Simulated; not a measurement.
**C₂H₇ClSSi: a spread of methods and bases**

Aim: run C₂H₇ClSSi under a spread of inputs, and see what each costs and gives.

Method: the settings change from run to run; program: unnamed code, Gaussian basis.

### 1 The molecule

An earlier PBE0-D4 in a triple-zeta def2 set relaxation fixed the geometry.

SMILES `C[Si](C)(S)Cl`, 12 atoms, charge 0, spin multiplicity 1.

Atoms are counted from 1 here; the program's logs count them from 0.

Bond lengths: C1–Si2 1.856 Å, C1–H6 1.092 Å, C1–H7 1.092 Å, C1–H8 1.093 Å, Si2–C3 1.857 Å, Si2–S4 2.135 Å, Si2–Cl5 2.071 Å, C3–H9 1.092 Å, C3–H10 1.093 Å, C3–H11 1.093 Å, S4–H12 1.344 Å. Angles: Si2–C1–H6 110.8°, Si2–C1–H7 110.1°, Si2–C1–H8 110.5°, H6–C1–H7 108.2°, H6–C1–H8 108.6°, H7–C1–H8 108.6°, C1–Si2–C3 113.8°, C1–Si2–S4 106.1°, C1–Si2–Cl5 108.4°, C3–Si2–S4 111.5°, C3–Si2–Cl5 106.8°, S4–Si2–Cl5 110.1°, Si2–C3–H9 110.9°, Si2–C3–H10 110.3°, Si2–C3–H11 110.2°, H9–C3–H10 108.1°, H9–C3–H11 108.4°, H10–C3–H11 108.9° and more.

### 2 revPBE/cc-pVTZ

Options: charge +1, multiplicity 2, restricted open-shell orbitals, D3(BJ) dispersion, the search for lower states set to off.

in.yaml reads:

```yaml
crystal:
  periodic: [false, false, false]
  atoms:
    - {symbol: C, position_ang: [-1.394777, 1.031054, 0.108686]}
    - {symbol: Si, position_ang: [0.106753, 0.084265, -0.432317]}
    - {symbol: C, position_ang: [1.126310, -0.571925, 0.974758]}
    - {symbol: S, position_ang: [-0.604510, -1.490613, -1.686448]}
    - {symbol: Cl, position_ang: [1.330227, 1.358398, -1.513135]}
    - {symbol: H, position_ang: [-1.947560, 1.407470, -0.754111]}
    - {symbol: H, position_ang: [-1.099139, 1.884114, 0.723721]}
    - {symbol: H, position_ang: [-2.058929, 0.392331, 0.696262]}
    - {symbol: H, position_ang: [1.996942, -1.116694, 0.604052]}
    - {symbol: H, position_ang: [1.481855, 0.250499, 1.600479]}
    - {symbol: H, position_ang: [0.529776, -1.251033, 1.588368]}
    - {symbol: H, position_ang: [0.610050, -2.032964, -1.876413]}
basis:
  gaussian: {orbitals: cc-pVTZ}
total_charge: 1
magnetization: {spin_polarized: false, initial_magnetization: 1}
hamiltonian: {xc: {name: revPBE}, dispersion: d3bj}
scf: {lower_state_search: off}
output: {forces: true}
```

Started as:

```
> dft run in.yaml --threads 4 --pin off --events-out ev --progress --plain --max-ram 10444MiB
```

The program printed (excerpt; [...] marks lines left out):

```text
Functional definition: revPBE
  name "revPBE"
  cite "Zhang & Yang, Phys. Rev. Lett. 80, 890 (1998) doi:10.1103/PhysRevLett.80.890"
  cite "Perdew, Burke & Ernzerhof, Phys. Rev. Lett. 77, 3865 (1996) doi:10.1103/PhysRevLett.77.3865"
[...]
1564 factors; their error is unknown
[...]
mean field -33413.26305444 eV, -1227.9147689274 hartree, gradient 2.8e-6 eV, S^2 0.750000; 0 other end points of the search recorded, 0 dependent functions left out
[...]
reference -33413.26310691 eV, -1227.9147708558 hartree; 33, 32 occupied and 227, 228 virtual orbitals, 1564 factors
Total energy: -33414.07964087 eV, -1227.9447779252 hartree
Atom 0 at    -1.394777     1.031054     0.108686 Å, force    -0.325315     0.230516    -0.047495 eV/Å
Atom 1 at     0.106753     0.084265    -0.432317 Å, force     0.179633     1.462702     0.743389 eV/Å
Atom 2 at     1.126310    -0.571925     0.974758 Å, force     0.308385    -0.800784     0.462801 eV/Å
Atom 3 at    -0.604510    -1.490613    -1.686448 Å, force    -0.600870    -0.686358    -0.497999 eV/Å
Atom 4 at     1.330227     1.358398    -1.513135 Å, force     0.056742    -0.147320    -0.349441 eV/Å
Atom 5 at    -1.947560     1.407470    -0.754111 Å, force    -0.077878     0.101579    -0.212523 eV/Å
Atom 6 at    -1.099139     1.884114     0.723721 Å, force     0.130658     0.135359     0.109069 eV/Å
Atom 7 at    -2.058929     0.392331     0.696262 Å, force    -0.062957    -0.276714     0.157360 eV/Å
Atom 8 at     1.996942    -1.116694     0.604052 Å, force     0.161072    -0.117609    -0.163484 eV/Å
Atom 9 at     1.481855     0.250499     1.600479 Å, force    -0.113716     0.401866    -0.057204 eV/Å
Atom 10 at     0.529776    -1.251033     1.588368 Å, force    -0.152869    -0.122077     0.118588 eV/Å
Atom 11 at     0.610050    -2.032964    -1.876413 Å, force     0.497116    -0.181160    -0.263061 eV/Å
Dipole moment:    -0.162899    -0.500539     0.228199 e Å
Checks for a lower state left out: stability, starts, cluster_reference, orbital_swaps, neighbouring_geometries, increment
```

It took 3.5 s on 4 threads of AMD EPYC 7B13, shared host; peak memory 0.43 GiB.

Largest force 1.651 eV/Å.

### 3 wB97/6-31G*

Set apart from the defaults: atoms shaken by 0.08 Å.

in.yaml reads:

```yaml
crystal:
  periodic: [false, false, false]
  atoms:
    - {symbol: C, position_ang: [-1.218297, 0.921539, 0.046091]}
    - {symbol: Si, position_ang: [0.200893, 0.098567, -0.457855]}
    - {symbol: C, position_ang: [1.001845, -0.588280, 0.860011]}
    - {symbol: S, position_ang: [-0.583617, -1.495599, -1.711242]}
    - {symbol: Cl, position_ang: [1.397780, 1.458541, -1.560945]}
    - {symbol: H, position_ang: [-1.946276, 1.419795, -0.846510]}
    - {symbol: H, position_ang: [-1.072416, 1.923656, 0.608226]}
    - {symbol: H, position_ang: [-1.950157, 0.395099, 0.637360]}
    - {symbol: H, position_ang: [2.016146, -1.063582, 0.627980]}
    - {symbol: H, position_ang: [1.316368, 0.182073, 1.571342]}
    - {symbol: H, position_ang: [0.535506, -1.132699, 1.580441]}
    - {symbol: H, position_ang: [0.548662, -2.000810, -1.872314]}
basis:
  gaussian: {orbitals: "6-31G*"}
hamiltonian: {xc: {name: wB97}}
```

Launched as before.

The program printed (excerpt; [...] marks lines left out):

```text
Functional definition: wB97
  name "wB97"
  cite "Chai & Head-Gordon, J. Chem. Phys. 128, 084106 (2008) doi:10.1063/1.2834918"
  cite "Becke, J. Chem. Phys. 107, 8554 (1997) doi:10.1063/1.475007"
[...]
  # The coefficients of nought are those of the uniform gas.
[...]
      + integral(e_c_pw_opposite_spin*poly(b97_u_opposite, 1, cos1, cos2, cos3, cos4))
1289 factors; their error is unknown
395 factors; integrals over basis functions are off by at most 1.2e-5 eV
[...]
mean field -33422.81947884 eV, -1228.2659610465 hartree, gradient 4.9e-5 eV, S^2 0.000000; 0 other end points of the search recorded, 0 dependent functions left out
reference -33422.81947011 eV, -1228.2659607258 hartree; 33, 33 occupied and 68, 68 virtual orbitals, 1289 factors
Total energy: -33422.81947011 eV, -1228.2659607258 hartree
```

Run time: 2.3 s. Hardware: 4 threads of AMD EPYC 7B13, shared host; peak memory 0.25 GiB.

### 4 RPBE/ANO-RCC-VTZP

This run has charge -1, multiplicity 2, coordinates scaled by 1.12.

in.yaml reads:

```yaml
crystal:
  periodic: [false, false, false]
  atoms:
    - {symbol: C, position_ang: [-1.562151, 1.154780, 0.121729]}
    - {symbol: Si, position_ang: [0.119564, 0.094376, -0.484195]}
    - {symbol: C, position_ang: [1.261467, -0.640556, 1.091729]}
    - {symbol: S, position_ang: [-0.677052, -1.669487, -1.888822]}
    - {symbol: Cl, position_ang: [1.489855, 1.521406, -1.694711]}
    - {symbol: H, position_ang: [-2.181267, 1.576366, -0.844604]}
    - {symbol: H, position_ang: [-1.231036, 2.110207, 0.810567]}
    - {symbol: H, position_ang: [-2.306000, 0.439411, 0.779813]}
    - {symbol: H, position_ang: [2.236575, -1.250697, 0.676538]}
    - {symbol: H, position_ang: [1.659678, 0.280559, 1.792536]}
    - {symbol: H, position_ang: [0.593350, -1.401157, 1.778972]}
    - {symbol: H, position_ang: [0.683256, -2.276920, -2.101583]}
basis:
  gaussian: {orbitals: ANO-RCC-VTZP}
total_charge: -1
magnetization: {spin_polarized: true, initial_magnetization: 1}
hamiltonian: {xc: {name: RPBE}}
```

The command is unchanged.

The program printed:

```text
Functional definition: RPBE
  name "RPBE"
  cite "Hammer, Hansen & Nørskov, Phys. Rev. B 59, 7413 (1999) doi:10.1103/PhysRevB.59.7413"
  cite "Perdew, Burke & Ernzerhof, Phys. Rev. Lett. 77, 3865 (1996) doi:10.1103/PhysRevLett.77.3865"
  parameter kappa = 0.804
  parameter beta = 0.06672455060314922
  exchange = rpbe_x(kappa = kappa, mu = beta*pi^2/3)
  correlation = pbe_c(beta = beta)
1841 factors; their error is unknown
mean field evaluation 1: about -33501.9598 eV, gradient 4.1e1 eV
mean field evaluation 2: about -33479.4318 eV, gradient 6.9e1 eV
mean field evaluation 4: about -33509.8005 eV, gradient 9.7e0 eV
mean field evaluation 8: about -33510.6016 eV, gradient 3.4e-1 eV
mean field evaluation 16: about -33510.5322 eV, gradient 3.3e-3 eV
mean field evaluation 32: about -33510.4157 eV, gradient 1.3e0 eV
mean field -33510.53214961 eV, -1231.4893422438 hartree, gradient 4.1e-5 eV, S^2 0.751230; 6 other end points of the search recorded, 0 dependent functions left out
reference -33510.53221707 eV, -1231.4893447228 hartree; 34, 33 occupied and 226, 227 virtual orbitals, 1841 factors
Total energy: -33510.53221707 eV, -1231.4893447228 hartree
Relativity: scalar
```

It took 16 s on 4 threads of AMD EPYC 7B13, shared host; peak memory 0.92 GiB.

⟨S²⟩ 0.751.

### 5 PBEsol/cc-pVTZ-DK

Options: unrestricted orbitals, atoms shaken by 0.03 Å, D3(BJ) with three-body dispersion, high accuracy.

in.yaml reads:

```yaml
crystal:
  periodic: [false, false, false]
  atoms:
    - {symbol: C, position_ang: [-1.404886, 1.047935, 0.081643]}
    - {symbol: Si, position_ang: [0.074451, 0.058150, -0.451473]}
    - {symbol: C, position_ang: [1.121007, -0.611171, 0.976297]}
    - {symbol: S, position_ang: [-0.603131, -1.500840, -1.651028]}
    - {symbol: Cl, position_ang: [1.319424, 1.377985, -1.540240]}
    - {symbol: H, position_ang: [-1.963548, 1.369815, -0.748109]}
    - {symbol: H, position_ang: [-1.111397, 1.919456, 0.760334]}
    - {symbol: H, position_ang: [-2.037060, 0.403527, 0.673080]}
    - {symbol: H, position_ang: [2.009200, -1.123668, 0.632190]}
    - {symbol: H, position_ang: [1.475870, 0.259175, 1.628463]}
    - {symbol: H, position_ang: [0.538395, -1.258446, 1.524279]}
    - {symbol: H, position_ang: [0.600607, -2.078763, -1.900831]}
basis:
  gaussian: {orbitals: cc-pVTZ-DK}
magnetization: {spin_polarized: true, initial_magnetization: 0}
hamiltonian: {xc: {name: PBEsol}, dispersion: d3bjatm}
accuracy: high
```

The command is unchanged.

The program printed:

```text
Functional definition: PBEsol
  name "PBEsol"
  cite "Perdew et al., Phys. Rev. Lett. 100, 136406 (2008) doi:10.1103/PhysRevLett.100.136406"
  cite "Perdew, Burke & Ernzerhof, Phys. Rev. Lett. 77, 3865 (1996) doi:10.1103/PhysRevLett.77.3865"
  parent pbesol
  exchange = pbesol_x
  correlation = pbesol_c
4601 factors; integrals over basis functions are off by at most 4.9e-9 eV
mean field evaluation 1: about -33421.4869 eV, gradient 5.9e1 eV
mean field evaluation 2: about -33399.8802 eV, gradient 7.9e1 eV
mean field evaluation 4: about -33436.6804 eV, gradient 7.4e0 eV
mean field evaluation 8: about -33436.9488 eV, gradient 4.6e-1 eV
mean field evaluation 16: about -33436.9500 eV, gradient 1.8e-4 eV
mean field -33436.94996959 eV, -1228.7852470037 hartree, gradient 9.1e-8 eV, S^2 0.000000; 0 other end points of the search recorded, 0 dependent functions left out
reference -33436.94997354 eV, -1228.7852471490 hartree; 33, 33 occupied and 227, 227 virtual orbitals, 4601 factors
Total energy: -33437.10066856 eV, -1228.7907850888 hartree
Relativity: scalar
```

Wall time 16 s (4 threads of AMD EPYC 7B13, shared host); peak memory 2 GiB.

⟨S²⟩ 0.000.

[end of part 1 of 2]
